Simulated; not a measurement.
**AsH3+ (doublet): inputs that go wrong at distance As1–H3 = 1.497 Å**

1 input is run for AsH3+ (doublet) as typed; the log has to tell whether the result can be used and what must change.

Computed with an electronic-structure code, Gaussian basis. Level: the settings change from run to run.

15 further runs of the same task are left out: 1 for a known fault of the program, 10 that didn't finish, 4 set aside as unsound or not needed.

**1. The geometry**

The geometry derives from a PBE0/def2-TZVP stationary point (not a proven minimum). One bond is set to the value named and the two fragments are kept rigid. No spin-orbit coupling is included. The filled d shell of As may be among the frozen orbitals whatever the setting's name suggests; the logs give the count.

4 atoms, charge 1, spin multiplicity 2.

Atoms are counted from 1 here; the program's logs count them from 0.

Bond lengths: As1–H2 1.497 Å, As1–H3 1.497 Å, As1–H4 1.497 Å. Angles: H2–As1–H3 112.5°, H2–As1–H4 112.5°, H3–As1–H4 112.5°.

**2. Input 1**

in.yaml

```yaml
crystal:
  periodic: [false, false, false]
  atoms:
    - {symbol: As, position_ang: [0.000054, -0.000013, -0.016190]}
    - {symbol: H, position_ang: [1.436166, 0.013750, 0.405932]}
    - {symbol: H, position_ang: [-0.731713, 1.238539, 0.397694]}
    - {symbol: H, position_ang: [-0.708471, -1.251307, 0.399802]}
basis:
  gaussian: {orbitals: 6-31G}
total_charge: 1
magnetization: {spin_polarized: false, initial_magnetization: 1}
correlation: {active_space: {window: {electrons: 1, orbitals: 1}}}
```

The run is started by

```console
$ dft run in.yaml --threads 1 --pin off --events-out ev --progress --plain --max-ram 2393MiB
```

The log of the run:

```text
Functional definition: HF
  name "HF"
  cite "Fock, Z. Phys. 61, 126 (1930) doi:10.1007/BF01340294"
  parent pbe
  exchange = exact_x
  correlation = 0
346 factors; integrals over basis functions are off by at most 4.2e-4 eV
mean field evaluation 1: about -60823.7057 eV, gradient 8.1e0 eV
mean field evaluation 2: about -60823.7472 eV, gradient 8.2e0 eV
mean field evaluation 4: about -60824.0461 eV, gradient 1.0e0 eV
mean field evaluation 8: about -60824.0475 eV, gradient 1.4e-4 eV
mean field -60824.04753532 eV, -2235.2425189030 hartree, gradient 9.5e-7 eV, S^2 0.750000; 0 other end points of the search recorded, 0 dependent functions left out
reference -60824.04753532 eV, -2235.2425189030 hartree; 18, 17 occupied and 17, 18 virtual orbitals, 346 factors
state -60824.04753532 eV, -2235.2425189030 hartree
Total energy: -60824.04753532 eV, -2235.2425189030 hartree
```

Wall time 0.27 s (1 thread of Arm Neoverse V2, shared host).

The program accepted this input and the run converged. From the report: 1 determinant; active occupations 1.00. With so small a space the active step adds no correlation: the energy is the mean field's.

**3. Summary**

```
input              level      ended    time
    1  CASSCF(1,1)/6-31G  converged  0.27 s
```

1 converged.
